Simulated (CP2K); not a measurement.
# PBE/SZV on BaTe: a test of settings, part 2 of 2

Which settings matter? One reference run, then one change at a time; some changes are unwise on purpose.

CP2K 2026.2. The steps go on from the part before.

## 6. Change: XC_FUNCTIONAL = BP

File run.inp:

```
&GLOBAL
 PROJECT run
 RUN_TYPE ENERGY_FORCE
 PRINT_LEVEL LOW
&END GLOBAL
&FORCE_EVAL
 METHOD QS
 STRESS_TENSOR ANALYTICAL
 &DFT
  BASIS_SET_FILE_NAME BASIS_MOLOPT
  POTENTIAL_FILE_NAME GTH_POTENTIALS
  &QS
   EXTRAPOLATION USE_GUESS
  &END QS
  &MGRID
   CUTOFF 350
   REL_CUTOFF 50
  &END MGRID
  &XC
   &XC_FUNCTIONAL BP
   &END XC_FUNCTIONAL
  &END XC
  &KPOINTS
   SCHEME MONKHORST-PACK 5 5 5
   SYMMETRY F
   FULL_GRID F
  &END KPOINTS
  &SCF
   ADDED_MOS 8
   EPS_SCF 1e-6
   MAX_SCF 80
   &DIAGONALIZATION
   &END DIAGONALIZATION
   &MIXING
    METHOD BROYDEN_MIXING
    ALPHA 0.3
   &END MIXING
   &SMEAR
    METHOD FERMI_DIRAC
    ELECTRONIC_TEMPERATURE [K] 232
   &END SMEAR
   &PRINT
    &ITERATION_INFO
    &END ITERATION_INFO
   &END PRINT
  &END SCF
  &PRINT
   &BAND_STRUCTURE
    FILE_NAME bands.bs
    ADDED_MOS 6
    &KPOINT_SET
     UNITS B_VECTOR
     SPECIAL_POINT 0.00000000 0.00000000 0.00000000
     NPOINTS 0
    &END KPOINT_SET
    &KPOINT_SET
     UNITS B_VECTOR
     SPECIAL_POINT 0.50000000 0.00000000 0.50000000
     NPOINTS 0
    &END KPOINT_SET
    &KPOINT_SET
     UNITS B_VECTOR
     SPECIAL_POINT 0.62500000 0.25000000 0.62500000
     NPOINTS 0
    &END KPOINT_SET
    &KPOINT_SET
     UNITS B_VECTOR
     SPECIAL_POINT 0.37500000 0.37500000 0.75000000
     NPOINTS 0
    &END KPOINT_SET
    &KPOINT_SET
     UNITS B_VECTOR
     SPECIAL_POINT 0.50000000 0.50000000 0.50000000
     NPOINTS 0
    &END KPOINT_SET
    &KPOINT_SET
     UNITS B_VECTOR
     SPECIAL_POINT 0.50000000 0.25000000 0.75000000
     NPOINTS 0
    &END KPOINT_SET
    &KPOINT_SET
     UNITS B_VECTOR
     SPECIAL_POINT 0.00000000 0.50000000 0.50000000
     NPOINTS 0
    &END KPOINT_SET
   &END BAND_STRUCTURE
  &END PRINT
 &END DFT
 &SUBSYS
  &CELL
   A 4.99553878 0.00000000 0.00000000
   B 2.49776939 4.32626349 0.00000000
   C 2.49776939 1.44208783 4.07884034
  &END CELL
  &COORD
   SCALED
   Ba 0.00000000 0.00000000 0.00000000
   Te 0.50000000 0.50000000 0.50000000
  &END COORD
  &KIND Ba
   BASIS_SET SZV-MOLOPT-SR-GTH
   POTENTIAL GTH-PBE
  &END KIND
  &KIND Te
   BASIS_SET SZV-MOLOPT-SR-GTH
   POTENTIAL GTH-PBE
  &END KIND
 &END SUBSYS
 &PRINT
  &STRESS_TENSOR
  &END STRESS_TENSOR
  &FORCES
  &END FORCES
 &END PRINT
&END FORCE_EVAL
```

The run is started by

```bash
> cp2k.psmp -i run.inp
```

Log, shortened:

```text
[...]
 CP2K| version string:                                       CP2K version 2026.2
[...]
                             - Atoms:                                          2
[...]
                             - Spherical basis functions:                      9
[...]
 Number of electrons:                                                         16
[...]
     1 NoMix/Diag. 0.30E+00    0.3     1.68006204       -33.8464384597 -3.38E+01
[...]
    10 Broy./Diag. 0.30E+00    0.5     6.4698E-09       -33.6560581444 -1.87E-06
  *** SCF run converged in    10 steps ***
[...]
  Overlap energy of the core charge distribution:               0.00000000000000
  Self energy of the core charge distribution:                -69.90136321765598
  Core Hamiltonian energy:                                     14.57019209196827
  Hartree energy:                                              27.45258522526878
  Exchange-correlation energy:                                 -5.77747224395773
  Electronic entropic energy:                                  -0.00000000000000
  Fermi energy:                                                 0.26772908932184
  Total energy:                                               -33.65605814437666
  Total energy (extrapolated to T->0):                        -33.65605814437666
[...]
 ENERGY| Total FORCE_EVAL ( QS ) energy [hartree]            -33.656060629301400
 FORCES| Atomic forces [hartree/bohr]
 FORCES|   Atom     x               y               z               |f|
 FORCES|      1 -8.66792342E-15 -1.77610619E-14 -2.75821973E-14   3.39317819E-14
 FORCES|      2  1.24671333E-15 -7.71227839E-15 -8.95917942E-15   1.18869857E-14
 FORCES| Sum    -7.42121009E-15 -2.54733403E-14 -3.65413767E-14
 FORCES| Total atomic force                                       4.51579189E-14
 STRESS| Analytical stress tensor [bar]
 STRESS|                        x                   y                   z
 STRESS|      x        3.96366235355E+04   1.90701541800E-02   1.34846415335E-02
 STRESS|      y        1.90701541800E-02   3.96371302238E+04   3.79952885139E-01
 STRESS|      z        1.34846415335E-02   3.79952885139E-01   3.96368610740E+04
 STRESS| 1/3 Trace                                             3.96368716111E+04
 STRESS| Determinant                                           6.22727593093E+13
[...]
```

It took 5.9 s on 2 threads of Arm Neoverse N1, shared host; peak memory 0.26 GiB.

Totals of another method or basis aren't compared here.

## 7. Change: ELECTRONIC_TEMPERATURE = 3000

Edit run.inp of step 6 so:

```diff
@@ -19,3 +19,3 @@
   &XC
-   &XC_FUNCTIONAL BP
+   &XC_FUNCTIONAL PBE
    &END XC_FUNCTIONAL
@@ -39,3 +39,3 @@
     METHOD FERMI_DIRAC
-    ELECTRONIC_TEMPERATURE [K] 232
+    ELECTRONIC_TEMPERATURE [K] 3000
    &END SMEAR
```

The run is started by

```bash
> cp2k.psmp -i run.inp
```

Log, shortened:

```text
[...]
 CP2K| version string:                                       CP2K version 2026.2
[...]
                             - Atoms:                                          2
[...]
                             - Spherical basis functions:                      9
[...]
 Number of electrons:                                                         16
[...]
     1 NoMix/Diag. 0.30E+00    0.3     1.67341917       -33.7872274411 -3.38E+01
[...]
    10 Broy./Diag. 0.30E+00    0.5     0.00000004       -33.5954171831 -1.88E-06
  *** SCF run converged in    10 steps ***
[...]
  Overlap energy of the core charge distribution:               0.00000000000000
  Self energy of the core charge distribution:                -69.90136321765598
  Core Hamiltonian energy:                                     14.57089280740565
  Hartree energy:                                              27.45205790522824
  Exchange-correlation energy:                                 -5.71664803866563
  Electronic entropic energy:                                  -0.00035663967602
  Fermi energy:                                                 0.28137260791591
  Total energy:                                               -33.59541718305733
  Total energy (extrapolated to T->0):                        -33.59523886321932
[...]
 ENERGY| Total FORCE_EVAL ( QS ) energy [hartree]            -33.595419778173465
 FORCES| Atomic forces [hartree/bohr]
 FORCES|   Atom     x               y               z               |f|
 FORCES|      1  7.34522211E-14  2.49616662E-15  2.34118202E-14   7.71334749E-14
 FORCES|      2  2.21759375E-16 -7.17346391E-15 -5.28740698E-15   8.91428260E-15
 FORCES| Sum     7.36739805E-14 -4.67729729E-15  1.81244132E-14
 FORCES| Total atomic force                                       7.60146490E-14
 STRESS| Analytical stress tensor [bar]
 STRESS|                        x                   y                   z
 STRESS|      x        3.96288757913E+04   3.21957978212E-02   2.27659034389E-02
 STRESS|      y        3.21957978212E-02   3.96293653248E+04   3.83292795834E-01
 STRESS|      z        2.27659034389E-02   3.83292795834E-01   3.96290938221E+04
 STRESS| 1/3 Trace                                             3.96291116461E+04
 STRESS| Determinant                                           6.22361918549E+13
[...]
```

Run time: 6.1 s. Hardware: 2 threads of Arm Neoverse N1, shared host; peak memory 0.26 GiB.

Against the reference run the gap moves by 0.00 eV and the energy by -1.0 meV/atom.

## 8. Change: KPOINTS = 1x1x1

Edit run.inp of step 7 so:

```diff
@@ -23,3 +23,3 @@
   &KPOINTS
-   SCHEME MONKHORST-PACK 5 5 5
+   SCHEME MONKHORST-PACK 1 1 1
    SYMMETRY F
@@ -39,3 +39,3 @@
     METHOD FERMI_DIRAC
-    ELECTRONIC_TEMPERATURE [K] 3000
+    ELECTRONIC_TEMPERATURE [K] 232
    &END SMEAR
```

The run is started by

```bash
> cp2k.psmp -i run.inp
```

Log, shortened:

```text
[...]
 CP2K| version string:                                       CP2K version 2026.2
[...]
                             - Atoms:                                          2
[...]
                             - Spherical basis functions:                      9
[...]
 Number of electrons:                                                         16
[...]
     1 NoMix/Diag. 0.30E+00    0.2     2.23228625       -33.7872274411 -3.38E+01
[...]
    10 Broy./Diag. 0.30E+00    0.4     0.00000097       -33.3798438556 -1.23E-05
  *** SCF run converged in    10 steps ***
[...]
  Overlap energy of the core charge distribution:               0.00000000000000
  Self energy of the core charge distribution:                -69.90136321765598
  Core Hamiltonian energy:                                     14.84601861971423
  Hartree energy:                                              27.49303549144175
  Exchange-correlation energy:                                 -5.81753474910473
  Electronic entropic energy:                                  -0.00000000000026
  Fermi energy:                                                 0.29850130844443
  Total energy:                                               -33.37984385560500
  Total energy (extrapolated to T->0):                        -33.37984385560486
[...]
 ENERGY| Total FORCE_EVAL ( QS ) energy [hartree]            -33.379848527214421
 FORCES| Atomic forces [hartree/bohr]
 FORCES|   Atom     x               y               z               |f|
 FORCES|      1 -4.21134879E-14 -4.76666389E-14 -5.69704716E-14   8.53890447E-14
 FORCES|      2  9.15197340E-16 -7.58380616E-15 -5.64983026E-15   9.50117277E-15
 FORCES| Sum    -4.11982906E-14 -5.52504450E-14 -6.26203018E-14
 FORCES| Total atomic force                                       9.31193483E-14
 STRESS| Analytical stress tensor [bar]
 STRESS|                        x                   y                   z
 STRESS|      x        1.27891643917E+05   3.16731175850E-02   2.23962509993E-02
 STRESS|      y        3.16731175850E-02   1.27891709572E+05   5.82633206172E-02
 STRESS|      z        2.23962509993E-02   5.82633206172E-02   1.27891667303E+05
 STRESS| 1/3 Trace                                             1.27891673597E+05
 STRESS| Determinant                                           2.09183204547E+15
[...]
```

It took 5 s on 2 threads of Arm Neoverse N1, shared host; peak memory 0.26 GiB.

Against the reference run the gap moves by -0.48 eV and the energy by +2932.0 meV/atom.

## 9. What moved

What follows sums up all 2 parts.

| change | ends | gap (eV) | energy (meV/atom) | pressure (GPa) | time |
| --- | --- | --- | --- | --- | --- |
| none | converged | 1.68 | 0 | 3.9 | 6 s |
| KPOINTS = 2x2x2 | converged | +0.01 | -51.9 | -0.1 | 5.1 s |
| CUTOFF = 1000 | converged | 0.00 | 0.0 | 0.0 | 13 s |
| CUTOFF = 200 | converged | 0.00 | 0.0 | 0.0 | 4.5 s |
| XC_FUNCTIONAL = BP | converged | 0.00 | – | +0.1 | 5.9 s |
| ELECTRONIC_TEMPERATURE = 3000 | converged | 0.00 | -1.0 | 0.0 | 6.1 s |
| KPOINTS = 1x1x1 | converged | -0.48 | +2932.0 | +8.9 | 5 s |

The first row holds values, the others changes from it. Keys are the program's: temperature in eV (tblite) or K (CP2K), cutoffs in Ry, CUTOFP in Å. Among the numerical settings, KPOINTS = 1x1x1 moves the energy most (+2932.0 meV/atom). The changed runs test settings; they are no properties of the crystal.
